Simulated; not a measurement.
# AlGaH (quartet): PBE, r2SCAN, PBE0, B3LYP, wB97X-V, wB97M-V over vertical spin and charge gaps, cc-pVDZ

How well do these functionals follow the top wave-function level for AlGaH (quartet) over vertical spin and charge gaps?

Method: cc-pVDZ, all electrons in the functionals; program: unnamed code, Gaussian basis.

The runs, in order: PBE, r2SCAN, PBE0, B3LYP, wB97X-V, wB97M-V, at charge 0, quartet; charge 0, doublet; charge 0, sextet; charge 1, triplet; charge 1, quintet (not every functional at every point).

6 further runs of the same task are left out: 2 for a known fault of the program, 1 that didn't finish, 3 set aside as unsound or not needed.

## Step 1: What is computed

The geometry is a PBE0/def2-TZVP stationary point (not a proven minimum). No spin-orbit coupling is included. The filled d shell of Ga may be among the frozen orbitals whatever the setting's name suggests; the logs give the count.

3 atoms, charge 0, spin multiplicity 4.

Atoms are counted from 1 here; the program's logs count them from 0.

Bond lengths: Al1–Ga2 2.344 Å, Al1–H3 1.582 Å. Angles: Ga2–Al1–H3 180.0°.

No dispersion term is added; wB97X-V, wB97M-V hold VV10 nonlocal correlation. B3LYP takes the VWN-RPA correlation.

The geometry shown and the zero of energy belong to the point charge 0, quartet. The yardstick, FCI, and other wave-function levels (R restricted, U unrestricted, valence and pair active spaces) come from earlier runs.

## Step 2: PBE, charge 0, quartet

in.yaml

```yaml
crystal:
  periodic: [false, false, false]
  atoms:
    - {symbol: Al, position_ang: [0.000000, 0.000000, 0.253900]}
    - {symbol: Ga, position_ang: [0.000000, 0.000000, -2.089700]}
    - {symbol: H, position_ang: [0.000000, 0.000000, 1.835800]}
basis:
  gaussian: {orbitals: cc-pVDZ}
magnetization: {spin_polarized: true, initial_magnetization: 3}
hamiltonian: {xc: {name: PBE}}
output: {orbitals: {seedname: orbitals}}
```

On the command line:

```bash
$ dft run in.yaml --threads 1 --pin off --events-out ev --progress --plain --max-ram 4096MiB --backend cpu
```

The log of the run, shortened:

```text
Functional definition: PBE
  name "PBE"
  cite "Perdew, Burke & Ernzerhof, Phys. Rev. Lett. 77, 3865 (1996) doi:10.1103/PhysRevLett.77.3865"
  parent pbe
[...]
548 factors; integrals over basis functions are off by at most 1.0e-3 eV
[...]
mean field -58976.12077741 eV, -2167.3324631192 hartree, gradient 2.9e-5 eV, S^2 3.752388; 0 other end points of the search recorded, 0 dependent functions left out
reference -58976.12081449 eV, -2167.3324644821 hartree; 24, 21 occupied and 26, 29 virtual orbitals, 548 factors
Total energy: -58976.12081449 eV, -2167.3324644821 hartree
```

Run time: 1.5 s. Hardware: 1 thread of AMD EPYC 7R13, shared host.

From the report: ⟨S²⟩ of the determinant 3.752 (pure quartet: 3.75).

## Step 3: PBE, charge 0, doublet

in.yaml: that of step 2 with these lines changed.

```diff
@@ -8,3 +8,3 @@
   gaussian: {orbitals: cc-pVDZ}
-magnetization: {spin_polarized: true, initial_magnetization: 3}
+magnetization: {spin_polarized: true, initial_magnetization: 1}
 hamiltonian: {xc: {name: PBE}}
```

The command is unchanged.

The log of the run, shortened:

```text
Functional definition: PBE
  name "PBE"
  cite "Perdew, Burke & Ernzerhof, Phys. Rev. Lett. 77, 3865 (1996) doi:10.1103/PhysRevLett.77.3865"
  parent pbe
[...]
548 factors; integrals over basis functions are off by at most 1.0e-3 eV
[...]
mean field -58976.42792988 eV, -2167.3437507646 hartree, gradient 1.2e-5 eV, S^2 0.878419; 18 other end points of the search recorded, 0 dependent functions left out
reference -58976.42796421 eV, -2167.3437520259 hartree; 23, 22 occupied and 27, 28 virtual orbitals, 548 factors
Total energy: -58976.42796421 eV, -2167.3437520259 hartree
```

Run time: 10 s. Hardware: 1 thread of AMD EPYC 7R13, shared host.

From the report: ⟨S²⟩ of the determinant 0.878 (pure doublet: 0.75).

From charge 0, quartet: -0.307 eV.

## Step 4: PBE, charge 0, sextet

in.yaml: that of step 3 with these lines changed.

```diff
@@ -8,3 +8,3 @@
   gaussian: {orbitals: cc-pVDZ}
-magnetization: {spin_polarized: true, initial_magnetization: 1}
+magnetization: {spin_polarized: true, initial_magnetization: 5}
 hamiltonian: {xc: {name: PBE}}
```

Launched as before.

The log of the run, shortened:

```text
Functional definition: PBE
  name "PBE"
  cite "Perdew, Burke & Ernzerhof, Phys. Rev. Lett. 77, 3865 (1996) doi:10.1103/PhysRevLett.77.3865"
  parent pbe
[...]
548 factors; integrals over basis functions are off by at most 1.0e-3 eV
[...]
mean field -58969.63280880 eV, -2167.0940346706 hartree, gradient 1.1e-5 eV, S^2 8.751769; 7 other end points of the search recorded, 0 dependent functions left out
reference -58969.63284476 eV, -2167.0940359922 hartree; 25, 20 occupied and 25, 30 virtual orbitals, 548 factors
Total energy: -58969.63284476 eV, -2167.0940359922 hartree
```

Run time: 4.5 s. Hardware: 1 thread of AMD EPYC 7R13, shared host.

From the report: ⟨S²⟩ of the determinant 8.752 (pure sextet: 8.75).

From charge 0, quartet: +6.488 eV.

## Step 5: PBE, charge 1, triplet

in.yaml: that of step 4 with these lines changed.

```diff
@@ -8,3 +8,4 @@
   gaussian: {orbitals: cc-pVDZ}
-magnetization: {spin_polarized: true, initial_magnetization: 5}
+total_charge: 1
+magnetization: {spin_polarized: true, initial_magnetization: 2}
 hamiltonian: {xc: {name: PBE}}
```

Launched as before.

The log of the run, shortened:

```text
Functional definition: PBE
  name "PBE"
  cite "Perdew, Burke & Ernzerhof, Phys. Rev. Lett. 77, 3865 (1996) doi:10.1103/PhysRevLett.77.3865"
  parent pbe
[...]
548 factors; integrals over basis functions are off by at most 1.0e-3 eV
[...]
mean field -58969.06277793 eV, -2167.0730864225 hartree, gradient 3.3e-5 eV, S^2 2.003111; 1 other end points of the search recorded, 0 dependent functions left out
reference -58969.06281747 eV, -2167.0730878755 hartree; 23, 21 occupied and 27, 29 virtual orbitals, 548 factors
Total energy: -58969.06281747 eV, -2167.0730878755 hartree
```

Wall time 1.5 s (1 thread of AMD EPYC 7R13, shared host).

From the report: ⟨S²⟩ of the determinant 2.003 (pure triplet: 2.00).

From charge 0, quartet: +7.058 eV.

## Step 6: PBE, charge 1, quintet

in.yaml: that of step 5 with these lines changed.

```diff
@@ -9,3 +9,3 @@
 total_charge: 1
-magnetization: {spin_polarized: true, initial_magnetization: 2}
+magnetization: {spin_polarized: true, initial_magnetization: 4}
 hamiltonian: {xc: {name: PBE}}
```

The command is unchanged.

The log of the run, shortened:

```text
Functional definition: PBE
  name "PBE"
  cite "Perdew, Burke & Ernzerhof, Phys. Rev. Lett. 77, 3865 (1996) doi:10.1103/PhysRevLett.77.3865"
  parent pbe
[...]
548 factors; integrals over basis functions are off by at most 1.0e-3 eV
[...]
mean field -58964.63212152 eV, -2166.9102628029 hartree, gradient 2.5e-5 eV, S^2 6.002364; 3 other end points of the search recorded, 0 dependent functions left out
reference -58964.63216011 eV, -2166.9102642208 hartree; 24, 20 occupied and 26, 30 virtual orbitals, 548 factors
Total energy: -58964.63216011 eV, -2166.9102642208 hartree
```

It took 2.1 s on 1 thread of AMD EPYC 7R13, shared host.

From the report: ⟨S²⟩ of the determinant 6.002 (pure quintet: 6.00).

From charge 0, quartet: +11.489 eV.

## Step 7: r2SCAN, charge 0, quartet

in.yaml: that of step 6 with these lines changed.

```diff
@@ -8,5 +8,3 @@
   gaussian: {orbitals: cc-pVDZ}
-total_charge: 1
-magnetization: {spin_polarized: true, initial_magnetization: 4}
-hamiltonian: {xc: {name: PBE}}
-output: {orbitals: {seedname: orbitals}}
+magnetization: {spin_polarized: true, initial_magnetization: 3}
+hamiltonian: {xc: {name: r2SCAN}}
```

The command is unchanged.

The log of the run, shortened:

```text
Functional definition: r2SCAN
  name "r2SCAN"
  cite "Furness, Kaplan, Ning, Perdew & Sun, J. Phys. Chem. Lett. 11, 8208 (2020) doi:10.1021/acs.jpclett.0c02405"
  cite "Furness, Kaplan, Ning, Perdew & Sun, J. Phys. Chem. Lett. 11, 9248 (2020) doi:10.1021/acs.jpclett.0c03077"
  parent r2scan
[...]
548 factors; integrals over basis functions are off by at most 1.0e-3 eV
[...]
mean field -58986.74163921 eV, -2167.7227725914 hartree, gradient 4.8e-5 eV, S^2 3.759275; 0 other end points of the search recorded, 0 dependent functions left out
reference -58986.74165352 eV, -2167.7227731172 hartree; 24, 21 occupied and 26, 29 virtual orbitals, 548 factors
Total energy: -58986.74165352 eV, -2167.7227731172 hartree
```

It took 3.6 s on 1 thread of AMD EPYC 7R13, shared host.

From the report: ⟨S²⟩ of the determinant 3.759 (pure quartet: 3.75).

## Step 8: r2SCAN, charge 0, doublet

in.yaml: that of step 7 with these lines changed.

```diff
@@ -8,3 +8,3 @@
   gaussian: {orbitals: cc-pVDZ}
-magnetization: {spin_polarized: true, initial_magnetization: 3}
+magnetization: {spin_polarized: true, initial_magnetization: 1}
 hamiltonian: {xc: {name: r2SCAN}}
```

The command is unchanged.

The log of the run, shortened:

```text
Functional definition: r2SCAN
  name "r2SCAN"
  cite "Furness, Kaplan, Ning, Perdew & Sun, J. Phys. Chem. Lett. 11, 8208 (2020) doi:10.1021/acs.jpclett.0c02405"
  cite "Furness, Kaplan, Ning, Perdew & Sun, J. Phys. Chem. Lett. 11, 9248 (2020) doi:10.1021/acs.jpclett.0c03077"
  parent r2scan
[...]
548 factors; integrals over basis functions are off by at most 1.0e-3 eV
[...]
mean field -58986.89480666 eV, -2167.7284013916 hartree, gradient 3.1e-5 eV, S^2 1.246948; 15 other end points of the search recorded, 0 dependent functions left out
reference -58986.89482091 eV, -2167.7284019153 hartree; 23, 22 occupied and 27, 28 virtual orbitals, 548 factors
Total energy: -58986.89482091 eV, -2167.7284019153 hartree
```

Wall time 20 s (1 thread of AMD EPYC 7R13, shared host).

From the report: ⟨S²⟩ of the determinant 1.247 (pure doublet: 0.75).

From charge 0, quartet: -0.153 eV.

## Step 9: r2SCAN, charge 0, sextet

in.yaml: that of step 8 with these lines changed.

```diff
@@ -8,3 +8,3 @@
   gaussian: {orbitals: cc-pVDZ}
-magnetization: {spin_polarized: true, initial_magnetization: 1}
+magnetization: {spin_polarized: true, initial_magnetization: 5}
 hamiltonian: {xc: {name: r2SCAN}}
```

Launched as before.

The log of the run, shortened:

```text
Functional definition: r2SCAN
  name "r2SCAN"
  cite "Furness, Kaplan, Ning, Perdew & Sun, J. Phys. Chem. Lett. 11, 8208 (2020) doi:10.1021/acs.jpclett.0c02405"
  cite "Furness, Kaplan, Ning, Perdew & Sun, J. Phys. Chem. Lett. 11, 9248 (2020) doi:10.1021/acs.jpclett.0c03077"
  parent r2scan
[...]
548 factors; integrals over basis functions are off by at most 1.0e-3 eV
[...]
mean field -58980.39200474 eV, -2167.4894278285 hartree, gradient 1.7e-5 eV, S^2 8.754274; 10 other end points of the search recorded, 0 dependent functions left out
reference -58980.39201855 eV, -2167.4894283361 hartree; 25, 20 occupied and 25, 30 virtual orbitals, 548 factors
Total energy: -58980.39201855 eV, -2167.4894283361 hartree
```

Run time: 14 s. Hardware: 1 thread of AMD EPYC 7R13, shared host.

From the report: ⟨S²⟩ of the determinant 8.754 (pure sextet: 8.75).

From charge 0, quartet: +6.350 eV.

## Step 10: r2SCAN, charge 1, triplet

in.yaml: that of step 9 with these lines changed.

```diff
@@ -8,3 +8,5 @@
   gaussian: {orbitals: cc-pVDZ}
-magnetization: {spin_polarized: true, initial_magnetization: 5}
+total_charge: 1
+magnetization: {spin_polarized: true, initial_magnetization: 2}
 hamiltonian: {xc: {name: r2SCAN}}
+output: {forces: true}
```

Launched as before.

The log of the run:

```text
Functional definition: r2SCAN
  name "r2SCAN"
  cite "Furness, Kaplan, Ning, Perdew & Sun, J. Phys. Chem. Lett. 11, 8208 (2020) doi:10.1021/acs.jpclett.0c02405"
  cite "Furness, Kaplan, Ning, Perdew & Sun, J. Phys. Chem. Lett. 11, 9248 (2020) doi:10.1021/acs.jpclett.0c03077"
  parent r2scan
  parameter k0 = 0.174
  parameter k1 = 0.065
  parameter a1 = 4.9479
  exchange = r2scan_x(k0 = k0, k1 = k1, a1 = a1)
  correlation = r2scan_c
548 factors; integrals over basis functions are off by at most 1.0e-3 eV
mean field evaluation 1: about -58978.5797 eV, gradient 9.0e0 eV
mean field evaluation 2: about -58977.6427 eV, gradient 1.2e1 eV
mean field evaluation 4: about -58979.5663 eV, gradient 6.2e-1 eV
mean field evaluation 8: about -58979.5657 eV, gradient 2.1e-2 eV
mean field evaluation 16: about -58979.4806 eV, gradient 2.3e0 eV
mean field -58979.56567729 eV, -2167.4590608548 hartree, gradient 5.0e-5 eV, S^2 2.010633; 1 other end points of the search recorded, 0 dependent functions left out
the calculation of the forces begins
reference -58979.56569267 eV, -2167.4590614201 hartree; 23, 21 occupied and 27, 29 virtual orbitals, 548 factors
Total energy: -58979.56569267 eV, -2167.4590614201 hartree
Atom 0 at     0.000000     0.000000     0.253900 Å, force     0.000000     0.000000     1.567578 eV/Å
Atom 1 at     0.000000     0.000000    -2.089700 Å, force     0.000000    -0.000000    -1.525914 eV/Å
Atom 2 at     0.000000     0.000000     1.835800 Å, force    -0.000000    -0.000000    -0.041665 eV/Å
Dipole moment:     0.000000    -0.000000     0.424365 e Å
```

Run time: 4.2 s. Hardware: 1 thread of AMD EPYC 7R13, shared host.

From the report: ⟨S²⟩ of the determinant 2.011 (pure triplet: 2.00).

From charge 0, quartet: +7.176 eV.

## Step 11: r2SCAN, charge 1, quintet

in.yaml: that of step 10 with these lines changed.

```diff
@@ -9,3 +9,3 @@
 total_charge: 1
-magnetization: {spin_polarized: true, initial_magnetization: 2}
+magnetization: {spin_polarized: true, initial_magnetization: 4}
 hamiltonian: {xc: {name: r2SCAN}}
```

Launched as before.

The log of the run:

```text
Functional definition: r2SCAN
  name "r2SCAN"
  cite "Furness, Kaplan, Ning, Perdew & Sun, J. Phys. Chem. Lett. 11, 8208 (2020) doi:10.1021/acs.jpclett.0c02405"
  cite "Furness, Kaplan, Ning, Perdew & Sun, J. Phys. Chem. Lett. 11, 9248 (2020) doi:10.1021/acs.jpclett.0c03077"
  parent r2scan
  parameter k0 = 0.174
  parameter k1 = 0.065
  parameter a1 = 4.9479
  exchange = r2scan_x(k0 = k0, k1 = k1, a1 = a1)
  correlation = r2scan_c
548 factors; integrals over basis functions are off by at most 1.0e-3 eV
mean field evaluation 1: about -58974.6816 eV, gradient 6.6e0 eV
mean field evaluation 2: about -58974.4602 eV, gradient 8.3e0 eV
mean field evaluation 4: about -58975.2139 eV, gradient 2.5e0 eV
mean field evaluation 8: about -58975.3071 eV, gradient 2.5e-1 eV
mean field evaluation 16: about -58975.3082 eV, gradient 2.1e-5 eV
mean field evaluation 32: about -58975.1317 eV, gradient 1.6e0 eV
mean field -58975.30815977 eV, -2167.3025999719 hartree, gradient 2.1e-5 eV, S^2 6.006542; 3 other end points of the search recorded, 0 dependent functions left out
the calculation of the forces begins
reference -58975.30817497 eV, -2167.3026005304 hartree; 24, 20 occupied and 26, 30 virtual orbitals, 548 factors
Total energy: -58975.30817497 eV, -2167.3026005304 hartree
Atom 0 at     0.000000     0.000000     0.253900 Å, force     0.000000    -0.000000    -0.419549 eV/Å
Atom 1 at     0.000000     0.000000    -2.089700 Å, force     0.000000     0.000000    -0.698361 eV/Å
Atom 2 at     0.000000     0.000000     1.835800 Å, force    -0.000000     0.000000     1.117910 eV/Å
Dipole moment:     0.000000    -0.000000     0.762216 e Å
```

Run time: 5.5 s. Hardware: 1 thread of AMD EPYC 7R13, shared host.

From the report: ⟨S²⟩ of the determinant 6.007 (pure quintet: 6.00).

From charge 0, quartet: +11.433 eV.

## Step 12: PBE0, charge 0, quartet

in.yaml: that of step 11 with these lines changed.

```diff
@@ -8,5 +8,4 @@
   gaussian: {orbitals: cc-pVDZ}
-total_charge: 1
-magnetization: {spin_polarized: true, initial_magnetization: 4}
-hamiltonian: {xc: {name: r2SCAN}}
-output: {forces: true}
+magnetization: {spin_polarized: true, initial_magnetization: 3}
+hamiltonian: {xc: {name: PBE0}}
+output: {orbitals: {seedname: orbitals}}
```

Same command.

The log of the run, shortened:

```text
Functional definition: PBE0
  name "PBE0"
  cite "Adamo & Barone, J. Chem. Phys. 110, 6158 (1999) doi:10.1063/1.478522"
  cite "Perdew, Burke & Ernzerhof, Phys. Rev. Lett. 77, 3865 (1996) doi:10.1103/PhysRevLett.77.3865"
  parent pbe
[...]
548 factors; integrals over basis functions are off by at most 1.0e-3 eV
[...]
mean field -58977.79367782 eV, -2167.3939410755 hartree, gradient 7.0e-5 eV, S^2 3.754892; 0 other end points of the search recorded, 0 dependent functions left out
reference -58977.79370579 eV, -2167.3939421032 hartree; 24, 21 occupied and 26, 29 virtual orbitals, 548 factors
Total energy: -58977.79370579 eV, -2167.3939421032 hartree
```

It took 2.5 s on 1 thread of AMD EPYC 7R13, shared host.

From the report: ⟨S²⟩ of the determinant 3.755 (pure quartet: 3.75).

The fields below are evaluated on a grid from the run's orbitals.

Frontier orbitals at PBE0/cc-pVDZ (alpha spin), with the share of their density that lies nearest to each atom:

```tsv
orbital	energy (eV)	lies on
HOMO-1	-5.13	Ga2 51 %; Al1 43 %
HOMO	-5.13	Ga2 51 %; Al1 43 %
LUMO	-1.22	Ga2 50 %; Al1 32 %; H3 18 %
```

ELF in a plane through or near 3 of the atoms.

Ten even steps from ' ' (0.00) to '@' (1.00):
```
                ........::::..                          
          ....::::::::--------..                        
        ..------------==++++==::..                      
      ::--++++++++++++++****++--::........              
    ..--==**++++++++++****##**--::::::--::..            
    --++**++==----==**######++======**####++::          
  ..++####==--::::::++####==::::==##@@@@@@%%**          
  ..**##**--..::::..==**++      ::%%@@@@@@@@@@::        
  ::####++::::****----++--::##==..**@@@@@@@@@@==        
  --####++..==--++++::++::**####..++@@@@@@@@@@++        
  --####++..==--==++::++::**##%%..++@@@@@@@@@@++        
  ::####++::::##**----++----##++..**@@@@@@@@@@==        
  ..**##**--::::::..==**++....  ::##@@@@@@@@%%::        
  ..++####==--::::::++####==::::==##@@@@@@%%**..        
    --++**++==----==**####**++======**####++::          
    ..--==**++++++++++****##**--::::::::::..            
      ::--++++++++==++++****++--::........              
        ..------------==++++==::..                      
          ....::::::::--------..                        
                ........::::..                          
```
The map spans 9.4 Å across and 5.2 Å up, centred on the molecule. Atoms in the plane (x, y in Å): Al1 (0.3, 0.0), Ga2 (-2.1, 0.0), H3 (1.8, 0.0).

On the surface of density 0.002 e/bohr³ the electrostatic potential runs from -0.04 V near Ga2 to 1.03 V near Al1.

The spin density lies nearest to Ga2 54 %; Al1 40 %; H3 7 %.

## Step 13: PBE0, charge 0, doublet

in.yaml: that of step 12 with these lines changed.

```diff
@@ -8,3 +8,3 @@
   gaussian: {orbitals: cc-pVDZ}
-magnetization: {spin_polarized: true, initial_magnetization: 3}
+magnetization: {spin_polarized: true, initial_magnetization: 1}
 hamiltonian: {xc: {name: PBE0}}
```

The command is unchanged.

The log of the run, shortened:

```text
Functional definition: PBE0
  name "PBE0"
  cite "Adamo & Barone, J. Chem. Phys. 110, 6158 (1999) doi:10.1063/1.478522"
  cite "Perdew, Burke & Ernzerhof, Phys. Rev. Lett. 77, 3865 (1996) doi:10.1103/PhysRevLett.77.3865"
  parent pbe
[...]
548 factors; integrals over basis functions are off by at most 1.0e-3 eV
[...]
mean field -58978.07885900 eV, -2167.4044212907 hartree, gradient 4.2e-6 eV, S^2 0.928181; 5 other end points of the search recorded, 0 dependent functions left out
reference -58978.07888483 eV, -2167.4044222399 hartree; 23, 22 occupied and 27, 28 virtual orbitals, 548 factors
Total energy: -58978.07888483 eV, -2167.4044222399 hartree
```

It took 9.5 s on 1 thread of AMD EPYC 7R13, shared host.

From the report: ⟨S²⟩ of the determinant 0.928 (pure doublet: 0.75).

From charge 0, quartet: -0.285 eV.

## Step 14: PBE0, charge 0, sextet

in.yaml: that of step 13 with these lines changed.

```diff
@@ -8,3 +8,3 @@
   gaussian: {orbitals: cc-pVDZ}
-magnetization: {spin_polarized: true, initial_magnetization: 1}
+magnetization: {spin_polarized: true, initial_magnetization: 5}
 hamiltonian: {xc: {name: PBE0}}
```

Launched as before.

The log of the run, shortened:

```text
Functional definition: PBE0
  name "PBE0"
  cite "Adamo & Barone, J. Chem. Phys. 110, 6158 (1999) doi:10.1063/1.478522"
  cite "Perdew, Burke & Ernzerhof, Phys. Rev. Lett. 77, 3865 (1996) doi:10.1103/PhysRevLett.77.3865"
  parent pbe
[...]
548 factors; integrals over basis functions are off by at most 1.0e-3 eV
[...]
mean field -58971.32718216 eV, -2167.1563017432 hartree, gradient 2.5e-5 eV, S^2 8.753194; 8 other end points of the search recorded, 0 dependent functions left out
reference -58971.32720888 eV, -2167.1563027250 hartree; 25, 20 occupied and 25, 30 virtual orbitals, 548 factors
Total energy: -58971.32720888 eV, -2167.1563027250 hartree
```

Wall time 6 s (1 thread of AMD EPYC 7R13, shared host).

From the report: ⟨S²⟩ of the determinant 8.753 (pure sextet: 8.75).

From charge 0, quartet: +6.466 eV.

[end of part 1 of 3]
